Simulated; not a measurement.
# ZnSe: random displacements

The task, for ZnSe: see what random moves of the atoms cost.

Method: DFT r2SCAN, scalar-relativistic, plane waves, PAW.

## Step 1: The system as given

Symmetry: F-43m, No. 216, cubic system. Conventional cell: a = 5.668 Å, b = 5.668 Å, c = 5.668 Å, α = 90.00°, β = 90.00°, γ = 90.00°. Zn (site symmetry -43m) is surrounded by 4 Se at 2.45 Å. Se (site symmetry -43m) has 4 Zn at 2.45 Å in its first shell of neighbours.

As a file:

```
CELL_PARAMETERS angstrom
5.66760 0.00000 0.00000
0.00000 -5.66760 0.00000
0.00000 0.00000 -5.66760
ATOMIC_POSITIONS crystal
Zn 0.00000 0.50000 0.50000
Zn 0.50000 0.00000 0.50000
Zn 0.50000 0.50000 0.00000
Zn 0.00000 0.00000 0.00000
Se 0.75000 0.75000 0.75000
Se 0.25000 0.25000 0.75000
Se 0.25000 0.75000 0.25000
Se 0.75000 0.25000 0.25000
```

The cell is taken as given, not relaxed at this level.

## Step 2: The reference cell

The reference gives a free energy of -35221.9962 eV, pressure -0.08 GPa, largest force 0.000 eV/Å and gap on the mesh 1.86 eV. It was computed beforehand with the settings of the runs below.

## Step 3: Next: random displacements

All atoms are moved at random with no net shift, in some cells together with a random strain.

## Step 4: rms move = 0.343 Å

The input, input.yaml:

```yaml
crystal:
  lattice:
    - [5.6676, 0.0, 0.0]
    - [0.0, -5.6676, 0.0]
    - [0.0, 0.0, -5.6676]
  atoms:
    - { symbol: Zn, position: [0.0181404131, 0.5366566814, 0.5015539062] }
    - { symbol: Zn, position: [0.5130324278, -0.0079717287, 0.523611323] }
    - { symbol: Zn, position: [0.4672595695, 0.4774809939, -0.0091295874] }
    - { symbol: Zn, position: [-0.0183224312, -0.0479884471, -0.0408429806] }
    - { symbol: Se, position: [0.7822797633, 0.8129676525, 0.7033672241] }
    - { symbol: Se, position: [0.2549636793, 0.2461732142, 0.7231135688] }
    - { symbol: Se, position: [0.2216438072, 0.770066412, 0.2475843487] }
    - { symbol: Se, position: [0.7610027709, 0.2126152217, 0.3507421973] }
basis:
  ecutwfc: 500
kpoints:
  mp_grid: { grid: [6, 6, 6] }
hamiltonian:
  xc: r2scan
scf:
  occupations: { method: gaussian, width: 0.05 }
output:
  forces: true
  stress: true
  eigenvalues: true
```

Run with:

```bash
$ dft run input.yaml --threads 2 --pin off --max-ram 5120MiB --backend cpu --events-out ev --progress --plain --runs-dir out
```

Log (excerpt; [...] marks lines left out):

```text
Warning: RAYON_NUM_THREADS=2 ignored (pool sized by the plan → 2); use --threads N
[...]
Pseudopotentials: kind: paw
Pseudopotential: Zn, paw, valence charge 12, recommended cutoff 500 eV (meta_gga), Zn.paw
Pseudopotential: Se, paw, valence charge 16, recommended cutoff 500 eV (meta_gga), Se.paw
Functional definition: r2SCAN
[...]
Crystal: 8 atoms, lattice volume = 182.053 Å³
Basis set: ecut = 500 eV, 4625 PW (Γ), exchange–correlation on 180×180×180 points (64 copies of the dense FFT grid, shifted against one another)
Bands: 68, of which v1, the nominal top of the filled ones, is band 56 counted from 1 (55 counted from 0)
Symmetry: 1 space group operations
Space group: P1 (ITA 1), of the structure as read, at distance tolerance 5.7e-5 Å
k-points: 112 of 216 (time reversal used)
[...]
SCF iter   1: F=—  HF=-35217.374679 eV  |F-HF|=—  |Δ(HF+E_count)|=         —  Δρ=1.44e-2  dr2=1.92e-1  dr2_τ=3.82e-2  ethr=1.77e-3  ⟨swp⟩=6.1  Hψ=30760  notcnv=0  defer=70
[...]
SCF iter  10: F=-35217.375408 eV  HF=-35217.375408 eV  |F-HF|=4.43e-9  |Δ(HF+E_count)|=   1.06e-7  Δρ=4.51e-6  dr2=3.78e-8  dr2_τ=4.96e-10  ethr=8.93e-11  ⟨swp⟩=7.2  Hψ=32895  notcnv=0
[...]
SCF converged after 10 iterations
Free energy (F): -35217.375408 eV
[...]
E sigma→0 (E₀):  -35217.375408 eV
Fermi energy:    7.589617 eV
[...]
--- Forces (eV/Å), atoms counted from 1 ---
  atom   1  Zn    -0.60752369     1.54172159    -0.13079647
  atom   2  Zn    -4.59464957     0.03896873     1.05129184
  atom   3  Zn     0.70228657    -0.28012428    -1.09808888
  atom   4  Zn     3.02750083    -3.27204669    -4.59927496
  atom   5  Se    -1.72368535     5.80404301     0.30495269
  atom   6  Se    -0.76237451    -0.45001199    -1.21775085
  atom   7  Se     2.01623240     0.16371531     1.04125346
  atom   8  Se     1.94221251    -3.54627394     4.64837914
[...]
--- Stress (GPa, compression-positive) ---
       11.382232      -1.877892      -3.304383
       -1.877892       7.268938      -1.683036
       -3.304383      -1.683036       9.870068
  P = ⅓ Tr σ = 9.5071 GPa (95.071 kbar)
--- Band table (eV; the first three rows and the last of 112) ---
[...]
```

Wall time 53 s (2 threads of AMD EPYC 9R45 (Zen 5), shared host); peak memory 1.6 GiB.

## Step 5: rms move = 0.094 Å

The input, input.yaml:

```yaml
crystal:
  lattice:
    - [5.6795984257, -0.0076713482, 0.0177629776]
    - [0.0076713482, -5.7253194781, 0.0710418942]
    - [-0.0177629776, 0.0710418942, -5.5179946801]
  atoms:
    - { symbol: Zn, position: [-0.0132227113, 0.5011334587, 0.5088234314] }
    - { symbol: Zn, position: [0.5017913831, -0.0049654665, 0.5026864391] }
    - { symbol: Zn, position: [0.5072407506, 0.4955293021, -0.023831356] }
    - { symbol: Zn, position: [0.0021006053, -0.0081014522, 0.0044224524] }
    - { symbol: Se, position: [0.74813734, 0.7536372615, 0.7484439982] }
    - { symbol: Se, position: [0.2437415107, 0.2453444714, 0.7563953246] }
    - { symbol: Se, position: [0.2654114864, 0.7476210938, 0.2652179781] }
    - { symbol: Se, position: [0.7447996353, 0.2698013312, 0.2378417321] }
basis:
  ecutwfc: 500
kpoints:
  mp_grid: { grid: [6, 6, 6] }
hamiltonian:
  xc: r2scan
scf:
  occupations: { method: gaussian, width: 0.05 }
output:
  forces: true
  stress: true
  eigenvalues: true
```

Run with:

```bash
$ dft run input.yaml --threads 2 --pin off --max-ram 5120MiB --backend cpu --events-out ev --progress --plain --runs-dir out
```

Log (excerpt; [...] marks lines left out):

```text
Warning: RAYON_NUM_THREADS=2 ignored (pool sized by the plan → 2); use --threads N
[...]
[... 4 set-up lines as earlier in the session ...]
[...]
Crystal: 8 atoms, lattice volume = 179.401 Å³
Basis set: ecut = 500 eV, 4559 PW (Γ), exchange–correlation on 180×180×180 points (64 copies of the dense FFT grid, shifted against one another)
Bands: 68, of which v1, the nominal top of the filled ones, is band 56 counted from 1 (55 counted from 0)
[... 1 set-up line as earlier in the session ...]
Space group: P1 (ITA 1), of the structure as read, at distance tolerance 5.6e-5 Å
k-points: 112 of 216 (time reversal used)
[...]
SCF converged after 9 iterations
Free energy (F): -35221.716709 eV
[...]
E sigma→0 (E₀):  -35221.716709 eV
Fermi energy:    7.668829 eV
[...]
--- Forces (eV/Å), atoms counted from 1 ---
  atom   1  Zn     0.68380595     0.11953143     0.33589549
  atom   2  Zn     0.21982534    -0.83187149     0.09838769
  atom   3  Zn    -0.41306084    -0.35032839    -0.41632810
  atom   4  Zn     0.21713316    -0.12794090    -0.50979457
  atom   5  Se     0.07384967    -0.23198717    -0.22826748
  atom   6  Se    -0.13480180     0.00346271     0.40690076
  atom   7  Se    -0.84680528     0.41315630     0.78395865
  atom   8  Se     0.20005259     1.00598693    -0.47076127
[...]
--- Stress (GPa, compression-positive) ---
        1.115953      -0.412096      -1.326077
       -0.412096       0.814966       1.690859
       -1.326077       1.690859       2.062867
  P = ⅓ Tr σ = 1.3313 GPa (13.313 kbar)
--- Band table (eV; the first three rows and the last of 112) ---
[...]
```

It took 46 s on 2 threads of AMD EPYC 9R45 (Zen 5), shared host; peak memory 1.6 GiB.

## Step 6: At rms move = 0.418 Å

The input, input.yaml:

```yaml
crystal:
  lattice:
    - [5.647952433, -0.0078616744, 0.0379286471]
    - [0.0078616744, -5.636920926, -0.0216629933]
    - [-0.0379286471, -0.0216629933, -5.608264035]
  atoms:
    - { symbol: Zn, position: [-0.0550993774, 0.4374826694, 0.5429739185] }
    - { symbol: Zn, position: [0.4973706467, 0.0589565688, 0.5034115235] }
    - { symbol: Zn, position: [0.5130020717, 0.5693077594, 0.0040611085] }
    - { symbol: Zn, position: [0.0105467283, -0.103046033, 0.0156140936] }
    - { symbol: Se, position: [0.7612119315, 0.7752140913, 0.7372299936] }
    - { symbol: Se, position: [0.2901187203, 0.2305786883, 0.6884533971] }
    - { symbol: Se, position: [0.1901228727, 0.8027197253, 0.2544870877] }
    - { symbol: Se, position: [0.7927264062, 0.2287865305, 0.2537688775] }
basis:
  ecutwfc: 500
kpoints:
  mp_grid: { grid: [6, 6, 6] }
hamiltonian:
  xc: r2scan
scf:
  occupations: { method: gaussian, width: 0.05 }
output:
  forces: true
  stress: true
  eigenvalues: true
```

Run with:

```bash
$ dft run input.yaml --threads 2 --pin off --max-ram 5120MiB --backend cpu --events-out ev --progress --plain --runs-dir out
```

Log (excerpt; [...] marks lines left out):

```text
Warning: RAYON_NUM_THREADS=2 ignored (pool sized by the plan → 2); use --threads N
[...]
[... 4 set-up lines as earlier in the session ...]
[...]
Crystal: 8 atoms, lattice volume = 178.540 Å³
Basis set: ecut = 500 eV, 4543 PW (Γ), exchange–correlation on 180×180×180 points (64 copies of the dense FFT grid, shifted against one another)
Bands: 68, of which v1, the nominal top of the filled ones, is band 56 counted from 1 (55 counted from 0)
[... 2 set-up lines as earlier in the session ...]
k-points: 112 of 216 (time reversal used)
[...]
SCF converged after 10 iterations
Free energy (F): -35213.471998 eV
[...]
E sigma→0 (E₀):  -35213.471998 eV
Fermi energy:    7.703962 eV
[...]
--- Forces (eV/Å), atoms counted from 1 ---
  atom   1  Zn     1.32744896    -1.29366784    -0.95408284
  atom   2  Zn     7.18376640     6.16688557     7.17394768
  atom   3  Zn    -0.78526088     1.02723219    -0.61868974
  atom   4  Zn    -9.56394677    -6.67770480    13.43358726
  atom   5  Se    -1.13031452     0.97110939     1.33460822
  atom   6  Se    -7.82867070    -7.30759657    -8.74712252
  atom   7  Se    12.80579733     7.34128280   -14.15238183
  atom   8  Se    -2.00878618    -0.22754139     2.53015964
[...]
--- Stress (GPa, compression-positive) ---
       21.133327       9.888566      -8.834867
        9.888566       9.364793       0.676459
       -8.834867       0.676459      28.707235
  P = ⅓ Tr σ = 19.7351 GPa (197.351 kbar)
--- Band table (eV; the first three rows and the last of 112) ---
[...]
```

It took 54 s on 2 threads of AMD EPYC 9R45 (Zen 5), shared host; peak memory 1.6 GiB.

## Step 7: Point rms move = 0.335 Å

The input, input.yaml:

```yaml
crystal:
  lattice:
    - [5.664513432, 0.0093477563, -0.0177892565]
    - [-0.0093477563, -5.6677093801, 0.0084696044]
    - [0.0177892565, 0.0084696044, -5.6300886765]
  atoms:
    - { symbol: Zn, position: [0.0112634437, 0.5417143618, 0.5283944379] }
    - { symbol: Zn, position: [0.4596584318, -0.010425027, 0.419382079] }
    - { symbol: Zn, position: [0.537572827, 0.5075192132, 0.0031312785] }
    - { symbol: Zn, position: [-0.0078133633, 0.0076568062, 0.0538919479] }
    - { symbol: Se, position: [0.7546424735, 0.7933969335, 0.7798709148] }
    - { symbol: Se, position: [0.2810836238, 0.235809214, 0.7574601973] }
    - { symbol: Se, position: [0.2488867094, 0.6733439055, 0.2139473553] }
    - { symbol: Se, position: [0.7147058541, 0.2509845929, 0.2439217891] }
basis:
  ecutwfc: 500
kpoints:
  mp_grid: { grid: [6, 6, 6] }
hamiltonian:
  xc: r2scan
scf:
  occupations: { method: gaussian, width: 0.05 }
output:
  forces: true
  stress: true
  eigenvalues: true
```

Run with:

```bash
$ dft run input.yaml --threads 2 --pin off --max-ram 5120MiB --backend cpu --events-out ev --progress --plain --runs-dir out
```

Log (excerpt; [...] marks lines left out):

```text
Warning: RAYON_NUM_THREADS=2 ignored (pool sized by the plan → 2); use --threads N
[...]
[... 4 set-up lines as earlier in the session ...]
[...]
Crystal: 8 atoms, lattice volume = 180.750 Å³
Basis set: ecut = 500 eV, 4611 PW (Γ), exchange–correlation on 180×180×180 points (64 copies of the dense FFT grid, shifted against one another)
Bands: 68, of which v1, the nominal top of the filled ones, is band 56 counted from 1 (55 counted from 0)
[... 2 set-up lines as earlier in the session ...]
k-points: 112 of 216 (time reversal used)
[...]
SCF converged after 9 iterations
Free energy (F): -35220.183735 eV
[...]
E sigma→0 (E₀):  -35220.183735 eV
Fermi energy:    7.484942 eV
[...]
--- Forces (eV/Å), atoms counted from 1 ---
  atom   1  Zn    -0.31383133     0.98406594    -1.09238820
  atom   2  Zn    -0.55141956     0.41430425    -1.39676716
  atom   3  Zn     0.45026408     0.24447022     2.35695315
  atom   4  Zn     1.01385813    -0.05234077     0.86138002
  atom   5  Se    -0.13195108     0.72521713     1.52295149
  atom   6  Se    -1.06969041    -0.02081062     0.49113282
  atom   7  Se    -1.47524319    -2.36370220    -1.19320142
  atom   8  Se     2.07801562     0.06877905    -1.55005106
[...]
--- Stress (GPa, compression-positive) ---
        3.216290       0.792629       1.478508
        0.792629       1.335365      -0.885318
        1.478508      -0.885318       2.173408
  P = ⅓ Tr σ = 2.2417 GPa (22.417 kbar)
--- Band table (eV; the first three rows and the last of 112) ---
[...]
```

Run time: 47 s. Hardware: 2 threads of AMD EPYC 9R45 (Zen 5), shared host; peak memory 1.6 GiB.

[end of part 1 of 2]
